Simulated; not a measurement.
# In3Se: energy over two strains

How does the energy of In₃Se (Pm-3m, No. 221; 4 atoms in the cell) change over two coordinates at once? A grid of runs gives the map.

Computed with an electronic-structure code (DFT PBEsol+D3(BJ), scalar-relativistic, plane waves, PAW, unless a step's input says otherwise).

1 further run of the same task is left out (set aside as unsound or not needed). Runs told in other sessions of the task aren't counted.

## 1. The starting structure

The structure is cubic, space group Pm-3m (No. 221). Conventional cell: a = 4.588 Å, b = 4.588 Å, c = 4.588 Å, α = 90.00°, β = 90.00°, γ = 90.00°. In (site symmetry 4/mmm) has 8 In at 3.24 Å and 4 Se at 3.24 Å in its first shell of neighbours. Around Se (site symmetry m-3m) lie 12 In at 3.24 Å.

Structure file:

```
CELL_PARAMETERS angstrom
4.58765 0.00000 0.00000
0.00000 4.58765 0.00000
0.00000 0.00000 4.58765
ATOMIC_POSITIONS crystal
In 0.00000 0.50000 0.50000
In 0.50000 0.00000 0.50000
In 0.50000 0.50000 0.00000
Se 0.00000 0.00000 0.00000
```

It goes back to an entry of the Materials Project, which need not be the stable form.

It is the result of an earlier relaxation at this level (volume 24.14 Å³/atom; gap on the mesh: none (metal)).

## 2. Reference run

Input file input.yaml:

```yaml
crystal:
  lattice:
    - [4.5876505731, 0.0, 0.0]
    - [0.0, 4.5876505731, 0.0]
    - [0.0, 0.0, 4.5876505731]
  atoms:
    - { symbol: In, position: [0.0, 0.5, 0.5] }
    - { symbol: In, position: [0.5, 0.0, 0.5] }
    - { symbol: In, position: [0.5, 0.5, 0.0] }
    - { symbol: Se, position: [0.0, 0.0, 0.0] }
basis:
  ecutwfc: 420
kpoints:
  mp_grid: { grid: [10, 10, 10] }
hamiltonian:
  xc: pbesol
  pseudopotentials: { kind: paw, paw: { folder: soft_1 } }
  dispersion: d3bj
scf:
  occupations: { method: gaussian, width: 0.15 }
output:
  forces: true
  stress: true
  eigenvalues: true
```

Launch:

```
$ dft run input.yaml --threads 2 --pin off --max-ram 4096MiB --backend cpu --events-out ev --progress --plain --runs-dir out
```

What it wrote, cut to the lines that bear on the results:

```text
[...]
SCF converged after 9 iterations
Free energy (F): -22002.512609 eV
[...]
E sigma→0 (E₀):  -22002.502844 eV
Entropy (-TS):   -0.019530 eV (-4.882 meV/atom)
Fermi energy:    10.634565 eV
[...]
--- Forces (eV/Å), atoms counted from 1 ---
  atom   1  In     0.00000000     0.00000000    -0.00000000
  atom   2  In     0.00000000    -0.00000000     0.00000000
  atom   3  In    -0.00000000     0.00000000     0.00000000
  atom   4  Se    -0.00000000     0.00000000     0.00000000
[...]
--- Stress (GPa, compression-positive) ---
       -0.011606       0.000000      -0.000000
        0.000000      -0.011606       0.000000
       -0.000000       0.000000      -0.011606
  P = ⅓ Tr σ = -0.0116 GPa (-0.116 kbar)
--- Band table (eV; the first three rows and the last of 56) ---
[...]
```

Wall time 2.7 s (2 threads of Intel Xeon 6975P-C (Granite Rapids), shared host); peak memory 0.5 GiB.

## 3. Plan of the scan

The energy is mapped over two homogeneous strains (x along [1 0 0], y along [0 1 0], z along [0 0 1] of the conventional cell).

The axes are (1) engineering shear strain xy: 9 values from −30.0 %; (2) equal normal strain along x and y: 9 values from −15.00 %.

Nothing else is relaxed (symmetry fixes all fractional coordinates). Energies count from the relaxed crystal. Points are written as (first, second).

Below, 8 of the grid's runs; all are launched alike.

## 4. Point (−7.5 %, 15.00 %)

Edit input.yaml of step 2 so:

```diff
@@ -2,4 +2,4 @@
   lattice:
-    - [4.5876505731, 0.0, 0.0]
-    - [0.0, 4.5876505731, 0.0]
+    - [5.2757981591, -0.1720368965, 0.0]
+    - [-0.1720368965, 5.2757981591, 0.0]
     - [0.0, 0.0, 4.5876505731]
```

Launch:

```
$ dft run input.yaml --threads 2 --pin off --max-ram 4096MiB --backend cpu --events-out ev --progress --plain --runs-dir out
```

What it wrote, cut to the lines that bear on the results:

```text
Warning: <dir> the record states the generating functional pbe (its physics header spells it `PBE`), which answers neither for hamiltonian.xc's functional nor for the pbesol family's — results may be inconsistent (PPs are generated against a specific XC)
[...]
Warning: RAYON_NUM_THREADS=2 ignored (pool sized by the plan → 2); use --threads N
[...]
Pseudopotentials: kind: paw
Pseudopotential: In, paw, valence charge 13, recommended cutoff 420 eV (normal), <dir>
Pseudopotential: Se, paw, valence charge 16, recommended cutoff 420 eV (normal), <dir>
Functional definition: PBEsol
[...]
Crystal: 4 atoms, lattice volume = 127.557 Å³
Basis set: ecut = 420 eV, 2507 PW (Γ), exchange–correlation on 72×72×64 points (8 copies of the dense FFT grid, shifted against one another)
Bands: 33, of which v1, the nominal top of the filled ones, is band 28 counted from 1 (27 counted from 0)
Symmetry: 8 space group operations
Space group: Cmmm (ITA 65), of the structure as read, at distance tolerance 5.0e-5 Å
k-points: 186 of 1000
[...]
SCF iter   1: F=—  HF=-22002.896756 eV  |F-HF|=—  |Δ(HF+E_count)|=         —  Δρ=4.10e-2  dr2=6.62e0  ethr=3.10e-3  ⟨swp⟩=6.6  Hψ=24279  notcnv=0
[...]
SCF iter  10: F=-22001.576126 eV  HF=-22001.576126 eV  |F-HF|=5.66e-9  |Δ(HF+E_count)|=   8.11e-9  Δρ=1.97e-6  dr2=1.42e-8  ethr=1.82e-10  ⟨swp⟩=8.5  Hψ=24843  notcnv=0
[...]
SCF converged after 10 iterations
Free energy (F): -22001.576126 eV
[...]
E sigma→0 (E₀):  -22001.567127 eV
Entropy (-TS):   -0.017997 eV (-4.499 meV/atom)
Fermi energy:    6.926939 eV
[...]
--- Forces (eV/Å), atoms counted from 1 ---
  atom   1  In     0.00000000    -0.00000000     0.00000000
  atom   2  In    -0.00000000     0.00000000     0.00000000
  atom   3  In     0.00000000     0.00000000     0.00000000
  atom   4  Se    -0.00000000    -0.00000000     0.00000000
[...]
--- Stress (GPa, compression-positive) ---
       -7.425827      -0.042972       0.000000
       -0.042972      -7.425827       0.000000
        0.000000       0.000000      -6.393875
  P = ⅓ Tr σ = -7.0818 GPa (-70.818 kbar)
--- Band table (eV; the first three rows and the last of 186) ---
[...]
```

Wall time 14 s (2 threads of Intel Xeon 6975P-C (Granite Rapids), shared host); peak memory 0.8 GiB.

On the map this point reads 234 meV/atom.

## 5. Point (−7.5 %, −15.00 %)

Edit input.yaml of step 4 so:

```diff
@@ -2,4 +2,4 @@
   lattice:
-    - [5.2757981591, -0.1720368965, 0.0]
-    - [-0.1720368965, 5.2757981591, 0.0]
+    - [3.8995029871, -0.1720368965, 0.0]
+    - [-0.1720368965, 3.8995029871, 0.0]
     - [0.0, 0.0, 4.5876505731]
@@ -24 +24,5 @@
   eigenvalues: true
+  write_density: true
+  write_potential: true
+  elf: true
+  volumetric_format: npy
```

Launch:

```
$ dft run input.yaml --threads 2 --pin off --max-ram 4096MiB --backend cpu --events-out ev --progress --plain --runs-dir out
```

What it wrote:

```text
Warning: <dir> the record states the generating functional pbe (its physics header spells it `PBE`), which answers neither for hamiltonian.xc's functional nor for the pbesol family's — results may be inconsistent (PPs are generated against a specific XC)
Warning: <dir> the record states the generating functional pbe (its physics header spells it `PBE`), which answers neither for hamiltonian.xc's functional nor for the pbesol family's — results may be inconsistent (PPs are generated against a specific XC)
Warning: RAYON_NUM_THREADS=2 ignored (pool sized by the plan → 2); use --threads N
Engine: dft, x86_64-unknown-linux-gnu
Pseudopotentials: kind: paw
Pseudopotential: In, paw, valence charge 13, recommended cutoff 420 eV (normal), <dir>
Pseudopotential: Se, paw, valence charge 16, recommended cutoff 420 eV (normal), <dir>
Functional definition: PBEsol
  exchange = pbesol_x
  correlation = pbesol_c
Crystal: 4 atoms, lattice volume = 69.625 Å³
Basis set: ecut = 420 eV, 1347 PW (Γ), exchange–correlation on 54×54×64 points (8 copies of the dense FFT grid, shifted against one another)
Bands: 33, of which v1, the nominal top of the filled ones, is band 28 counted from 1 (27 counted from 0)
Symmetry: 8 space group operations
Space group: Cmmm (ITA 65), of the structure as read, at distance tolerance 4.1e-5 Å
k-points: 186 of 1000
Non-local potential: In, projectors of the file, l = 0: 2, l = 1: 2, l = 2: 2, l = 3: 1
Non-local potential: Se, projectors of the file, l = 0: 2, l = 1: 2, l = 2: 3, l = 3: 1
PAW form: soft (Blöchl's): semilocal exchange-correlation on the pseudo side does not see the compensation charge
PAW frozen core: In, regenerated for the run's functional, and the local potential with it (the file was generated under x = pbe(κ = 0.804, μ = 0.2195149727645171), c = pbe(β = 0.06672455060314922))
PAW frozen core: Se, regenerated for the run's functional, and the local potential with it (the file was generated under x = pbe(κ = 0.804, μ = 0.2195149727645171), c = pbe(β = 0.06672455060314922))
PAW one-centre angular grid: In, 590 points (default); XC on 64 Gauss nodes
PAW one-centre angular grid: Se, 590 points (default); XC on 64 Gauss nodes
Initial density: superposition of atomic densities (chi_scale 0.1, normalization cell, long waves kept (reshape's long-wave potential 0.01 eV rms))
Initial wavefunctions: pseudopotential atomic-orbital guess
Functional: x = pbesol(κ = 0.804, μ = 0.12345679012345678), c = pbesol(β = 0.046)
SCF iter   1: F=—  HF=-22001.486071 eV  |F-HF|=—  |Δ(HF+E_count)|=         —  Δρ=5.15e-2  dr2=4.74e0  ethr=3.10e-3  ⟨swp⟩=7.4  Hψ=29670  notcnv=0
preconditioner: auto → Kerker (q_TF=auto, 2.623 Å⁻¹)  [metal: Δε(μ)=0.019 eV  Ē_g=15.736 eV  σ=0.150 eV  W_gap=0.07  n_scr=22 (ndim 8)  ℏωp=29.9 eV  f_vac=0.000  D(μ)=1.70/eV (n_scr^D=6)]
SCF iter   2: F=—  HF=-22000.575178 eV  |F-HF|=—  |Δ(HF+E_count)|=   9.11e-1  Δρ=2.89e-2  dr2=1.57e0  ethr=3.10e-3  ⟨swp⟩=2.5  Hψ=9338  notcnv=0  defer=147
SCF iter   3: F=—  HF=-22000.103576 eV  |F-HF|=—  |Δ(HF+E_count)|=   4.72e-1  Δρ=7.55e-3  dr2=9.64e-2  ethr=2.86e-3  ⟨swp⟩=2.6  Hψ=12175  notcnv=0  defer=148
SCF iter   4: F=—  HF=-22000.061517 eV  |F-HF|=—  |Δ(HF+E_count)|=   4.21e-2  Δρ=4.01e-3  dr2=1.82e-2  ethr=1.75e-4  ⟨swp⟩=2.1  Hψ=13428  notcnv=0  defer=152
SCF iter   5: F=—  HF=-22000.056689 eV  |F-HF|=—  |Δ(HF+E_count)|=   4.83e-3  Δρ=9.14e-4  dr2=7.90e-4  ethr=3.31e-5  ⟨swp⟩=2.0  Hψ=7563  notcnv=0  defer=152
SCF iter   6: F=—  HF=-22000.056491 eV  |F-HF|=—  |Δ(HF+E_count)|=   1.98e-4  Δρ=1.87e-4  dr2=3.02e-5  ethr=1.44e-6  ⟨swp⟩=2.0  Hψ=11188  notcnv=0  defer=152
SCF iter   7: F=—  HF=-22000.056499 eV  |F-HF|=—  |Δ(HF+E_count)|=   7.82e-6  Δρ=4.16e-5  dr2=1.12e-6  ethr=5.49e-8  ⟨swp⟩=2.3  Hψ=10782  notcnv=0  defer=152
SCF iter   8: F=—  HF=-22000.056499 eV  |F-HF|=—  |Δ(HF+E_count)|=   2.45e-7  Δρ=1.41e-5  dr2=1.18e-7  ethr=1.82e-10  ⟨swp⟩=13.1  Hψ=50796  notcnv=0
SCF iter   9: F=-22000.056499 eV  HF=-22000.056499 eV  |F-HF|=6.53e-9  |Δ(HF+E_count)|=   4.26e-8  Δρ=2.91e-6  dr2=7.70e-9  ethr=1.82e-10  ⟨swp⟩=7.2  Hψ=34000  notcnv=0
SCF 1 converged in 9 iterations: F = -22000.056499 eV  dr2 = 7.70e-9
SCF converged after 9 iterations
Free energy (F): -22000.056499 eV
Harris-Foulkes:  -22000.056499 eV  (|F-HF|=6.53e-9)
Internal energy: -22000.036961 eV  (E = F + TS)
E sigma→0 (E₀):  -22000.046730 eV
Entropy (-TS):   -0.019538 eV (-4.885 meV/atom)
Fermi energy:    16.547457 eV
--- Per-component energies (eV) ---
  E_band       = -124.272895
  E_kinetic    = 788.452541
  E_local      = -4485.149122  (includes V_loc(G=0)·N_el)
  E_nonlocal   = 633.154812
  E_hartree    = 2163.244914
  E_xc         = -525.209160
  E_vxc        = -378.819456  (∫ρ·V_xc dr)
  E_paw        = -14492.167479  (= ΣΔE_a)
  E_vpaw       = -1008.402549  (= ΣTr[D̂ρ^β])
  E_aug_tail   = -0.000002  (compensation charges beyond the density's cutoff)
  E_ewald      = -6082.010198
  E_disp       = -2.069427  (pairwise vdW)
  E_core_change = 1.716162  (= ΣΔE_core)
  E_smearing   = -0.019538  (= −TS)
  E_closure    = 0.000000  (closes the sum)
  Σ components = -22000.056499   (vs F -22000.056499, Δ=0.00e0)
--- Forces (eV/Å), atoms counted from 1 ---
  atom   1  In    -0.00000000     0.00000000     0.00000000
  atom   2  In     0.00000000     0.00000000     0.00000000
  atom   3  In    -0.00000000     0.00000000     0.00000000
  atom   4  Se     0.00000000     0.00000000     0.00000000
  max |Σ_I F_I| component: 1.30e-29 eV/Å
--- Stress (GPa, compression-positive) ---
       39.838100       9.385228       0.000000
        9.385228      39.838100      -0.000000
        0.000000      -0.000000      33.825042
  P = ⅓ Tr σ = 37.8337 GPa (378.337 kbar)
--- Band table (eV; the first three rows and the last of 186) ---
  k-point 0: bands = ["-32.2184", "-32.2036", "-32.2018", "-32.1693", "-32.1692", "-0.0129", "0.3209", "0.7085", "0.7794", "0.8685", "1.0196", "1.1115", "1.4504", "1.5131", "1.6737", "1.6746", "1.9159", "1.9636", "1.9792", "2.0021", "2.4117", "8.3161", "9.8936", "11.1189", "11.6961", "14.0074", "16.3741", "17.3335", "17.6786", "18.2168", "21.4799", "21.5702", "23.2220"]
  k-point 1: bands = ["-32.2184", "-32.2036", "-32.2018", "-32.1693", "-32.1692", "0.0192", "0.3227", "0.7279", "0.7839", "0.8890", "1.0232", "1.1273", "1.4482", "1.5074", "1.6671", "1.6864", "1.9045", "1.9352", "1.9767", "1.9777", "2.4109", "7.7949", "10.3498", "11.1855", "11.7753", "14.1640", "16.4268", "17.2060", "17.6111", "18.0092", "21.0138", "21.4000", "23.4925"]
  k-point 2: bands = ["-32.2184", "-32.2036", "-32.2018", "-32.1693", "-32.1692", "0.1089", "0.3283", "0.7830", "0.7908", "0.9488", "1.0252", "1.1717", "1.4427", "1.4873", "1.6434", "1.7375", "1.8565", "1.8686", "1.9143", "1.9727", "2.4089", "6.9313", "10.9916", "11.3702", "11.9999", "14.6020", "16.5866", "16.8335", "17.4989", "17.5573", "20.1220", "21.2400", "23.7090"]
  k-point 185: bands = ["-32.2185", "-32.2037", "-32.2011", "-32.1694", "-32.1691", "-0.0683", "0.4909", "0.7568", "1.0353", "1.0426", "1.1493", "1.3506", "1.4024", "1.4026", "1.6782", "1.7167", "1.7595", "1.9290", "1.9673", "2.1746", "3.8449", "9.1112", "9.2598", "9.6148", "11.2049", "11.2478", "11.6961", "12.7083", "19.0730", "21.2985", "22.1087", "24.8648", "25.5119"]
```

Wall time 9.8 s (2 threads of Intel Xeon 6975P-C (Granite Rapids), shared host); peak memory 0.62 GiB.

Axes a, b and c in the maps are those of this run's conventional cell (a, b, c = 5.271, 5.758, 4.588 Å).

Density in a lattice plane of the grid's cell (edges 5.27 and 5.76 Å, at 0.000 of the third edge), which holds In and Se.

Ten even steps from '0' (0.10 e/Å³) to '9' (64.56 e/Å³):
```
4200000000111000000002
0000000000000000000000
0000000000000000000000
0000000000000000000000
0000000000000000000000
0000000000000000000000
0000000000000000000000
0000000000000000000000
1100000000242000000001
1100000001595100000001
1100000000242000000001
0000000000000000000000
0000000000000000000000
0000000000000000000000
0000000000000000000000
0000000000000000000000
0000000000000000000000
0000000000000000000000
4200000000111000000002
9510000000111000000015
```
Columns run along the first of these edges and rows up along the second, over one cell in 22 and 20 even steps from the bottom left corner. Atoms in the plane (fractional): In at (0.00, 0.50), In at (0.50, 1.00), Se at (0.00, 0.00), Se at (0.50, 0.50).

ELF in the same plane.

Values, 12 rows by 10 columns:
```
0.51 0.72 0.57 0.23 0.21 0.07 0.21 0.23 0.57 0.72
0.76 0.67 0.31 0.18 0.23 0.26 0.23 0.18 0.31 0.67
0.33 0.26 0.11 0.11 0.26 0.33 0.26 0.11 0.11 0.26
0.26 0.23 0.18 0.31 0.67 0.76 0.67 0.31 0.18 0.23
0.07 0.21 0.23 0.57 0.72 0.51 0.72 0.57 0.23 0.21
0.01 0.09 0.24 0.65 0.55 0.08 0.55 0.65 0.24 0.09
0.07 0.21 0.23 0.57 0.72 0.51 0.72 0.57 0.23 0.21
0.26 0.23 0.18 0.31 0.67 0.76 0.67 0.31 0.18 0.23
0.33 0.26 0.11 0.11 0.26 0.33 0.26 0.11 0.11 0.26
0.76 0.67 0.31 0.18 0.23 0.26 0.23 0.18 0.31 0.67
0.51 0.72 0.57 0.23 0.21 0.07 0.21 0.23 0.57 0.72
0.08 0.55 0.65 0.24 0.09 0.01 0.09 0.24 0.65 0.55
```
Columns run along the first of these edges and rows up along the second, over one cell in 10 and 12 even steps from the bottom left corner. Atoms in the plane (fractional): In at (0.00, 0.50), In at (0.50, 1.00), Se at (0.00, 0.00), Se at (0.50, 0.50).

Both are smooth fields of the valence electrons: close to the nuclei they are not physical.

The highest ELF values outside the cores: 0.78 in the shell around Se, 0.8 Å from Se.

Energy on the map's scale: 614 meV/atom.

## 6. The run at (−7.5 %, 7.50 %)

Edit input.yaml of step 5 so:

```diff
@@ -2,4 +2,4 @@
   lattice:
-    - [3.8995029871, -0.1720368965, 0.0]
-    - [-0.1720368965, 3.8995029871, 0.0]
+    - [4.9317243661, -0.1720368965, 0.0]
+    - [-0.1720368965, 4.9317243661, 0.0]
     - [0.0, 0.0, 4.5876505731]
@@ -24,5 +24 @@
   eigenvalues: true
-  write_density: true
-  write_potential: true
-  elf: true
-  volumetric_format: npy
```

Launch:

```
$ dft run input.yaml --threads 2 --pin off --max-ram 4096MiB --backend cpu --events-out ev --progress --plain --runs-dir out
```

What it wrote, cut to the lines that bear on the results:

```text
[...]
SCF converged after 9 iterations
Free energy (F): -22002.232204 eV
[...]
E sigma→0 (E₀):  -22002.224414 eV
Entropy (-TS):   -0.015580 eV (-3.895 meV/atom)
Fermi energy:    8.627546 eV
[...]
--- Forces (eV/Å), atoms counted from 1 ---
  atom   1  In     0.00000000     0.00000000     0.00000000
  atom   2  In    -0.00000000     0.00000000     0.00000000
  atom   3  In     0.00000000     0.00000000     0.00000000
  atom   4  Se    -0.00000000    -0.00000000     0.00000000
[...]
--- Stress (GPa, compression-positive) ---
       -5.168203       0.210903       0.000000
        0.210903      -5.168203       0.000000
        0.000000       0.000000      -4.845178
  P = ⅓ Tr σ = -5.0605 GPa (-50.605 kbar)
--- Band table (eV; the first three rows and the last of 186) ---
[...]
```

Wall time 12 s (2 threads of Intel Xeon 6975P-C (Granite Rapids), shared host); peak memory 0.77 GiB.

Energy on the map's scale: 70 meV/atom.

## 7. The run at (−7.5 %, 0.00 %)

Edit input.yaml of step 6 so:

```diff
@@ -2,4 +2,4 @@
   lattice:
-    - [4.9317243661, -0.1720368965, 0.0]
-    - [-0.1720368965, 4.9317243661, 0.0]
+    - [4.5876505731, -0.1720368965, 0.0]
+    - [-0.1720368965, 4.5876505731, 0.0]
     - [0.0, 0.0, 4.5876505731]
```

Launch:

```
$ dft run input.yaml --threads 2 --pin off --max-ram 4096MiB --backend cpu --events-out ev --progress --plain --runs-dir out
```

What it wrote, cut to the lines that bear on the results:

```text
[...]
SCF converged after 9 iterations
Free energy (F): -22002.492070 eV
[...]
E sigma→0 (E₀):  -22002.483295 eV
Entropy (-TS):   -0.017550 eV (-4.387 meV/atom)
Fermi energy:    10.685840 eV
[...]
--- Forces (eV/Å), atoms counted from 1 ---
  atom   1  In     0.00000000     0.00000000     0.00000000
  atom   2  In     0.00000000     0.00000000     0.00000000
  atom   3  In     0.00000000     0.00000000     0.00000000
  atom   4  Se    -0.00000000    -0.00000000     0.00000000
[...]
--- Stress (GPa, compression-positive) ---
        0.304852       1.022578       0.000000
        1.022578       0.304852       0.000000
        0.000000       0.000000      -0.131373
  P = ⅓ Tr σ = 0.1594 GPa (1.594 kbar)
--- Band table (eV; the first three rows and the last of 186) ---
[...]
```

Wall time 8.8 s (2 threads of Intel Xeon 6975P-C (Granite Rapids), shared host); peak memory 0.7 GiB.

On the map this point reads 5 meV/atom.

## 8. Point (−7.5 %, −7.50 %)

Edit input.yaml of step 7 so:

```diff
@@ -2,4 +2,4 @@
   lattice:
-    - [4.5876505731, -0.1720368965, 0.0]
-    - [-0.1720368965, 4.5876505731, 0.0]
+    - [4.2435767801, -0.1720368965, 0.0]
+    - [-0.1720368965, 4.2435767801, 0.0]
     - [0.0, 0.0, 4.5876505731]
```

Launch:

```
$ dft run input.yaml --threads 2 --pin off --max-ram 4096MiB --backend cpu --events-out ev --progress --plain --runs-dir out
```

What it wrote, cut to the lines that bear on the results:

```text
Warning: <dir> the record states the generating functional pbe (its physics header spells it `PBE`), which answers neither for hamiltonian.xc's functional nor for the pbesol family's — results may be inconsistent (PPs are generated against a specific XC)
[...]
Warning: RAYON_NUM_THREADS=2 ignored (pool sized by the plan → 2); use --threads N
[...]
Pseudopotentials: kind: paw
Pseudopotential: In, paw, valence charge 13, recommended cutoff 420 eV (normal), <dir>
Pseudopotential: Se, paw, valence charge 16, recommended cutoff 420 eV (normal), <dir>
Functional definition: PBEsol
[...]
Crystal: 4 atoms, lattice volume = 82.478 Å³
Basis set: ecut = 420 eV, 1621 PW (Γ), exchange–correlation on 60×60×64 points (8 copies of the dense FFT grid, shifted against one another)
Bands: 33, of which v1, the nominal top of the filled ones, is band 28 counted from 1 (27 counted from 0)
Symmetry: 8 space group operations
Space group: Cmmm (ITA 65), of the structure as read, at distance tolerance 4.4e-5 Å
k-points: 186 of 1000
[...]
SCF iter   1: F=—  HF=-22003.411924 eV  |F-HF|=—  |Δ(HF+E_count)|=         —  Δρ=4.78e-2  dr2=5.04e0  ethr=3.10e-3  ⟨swp⟩=7.1  Hψ=27248  notcnv=0
[...]
SCF iter   9: F=-22001.994390 eV  HF=-22001.994390 eV  |F-HF|=1.12e-8  |Δ(HF+E_count)|=   4.53e-8  Δρ=3.13e-6  dr2=1.24e-8  ethr=1.82e-10  ⟨swp⟩=8.8  Hψ=28281  notcnv=0
[...]
SCF converged after 9 iterations
Free energy (F): -22001.994390 eV
[...]
E sigma→0 (E₀):  -22001.985059 eV
Entropy (-TS):   -0.018662 eV (-4.665 meV/atom)
Fermi energy:    13.257008 eV
[...]
--- Forces (eV/Å), atoms counted from 1 ---
  atom   1  In     0.00000000    -0.00000000     0.00000000
  atom   2  In     0.00000000    -0.00000000    -0.00000000
  atom   3  In     0.00000000    -0.00000000    -0.00000000
  atom   4  Se    -0.00000000     0.00000000     0.00000000
[...]
--- Stress (GPa, compression-positive) ---
       12.679777       3.334527      -0.000000
        3.334527      12.679777      -0.000000
       -0.000000      -0.000000      10.394488
  P = ⅓ Tr σ = 11.9180 GPa (119.180 kbar)
--- Band table (eV; the first three rows and the last of 186) ---
[...]
```

Run time: 6.7 s. Hardware: 2 threads of Intel Xeon 6975P-C (Granite Rapids), shared host; peak memory 0.66 GiB.

Energy on the map's scale: 130 meV/atom.

(Part 1 of 2 ends here.)
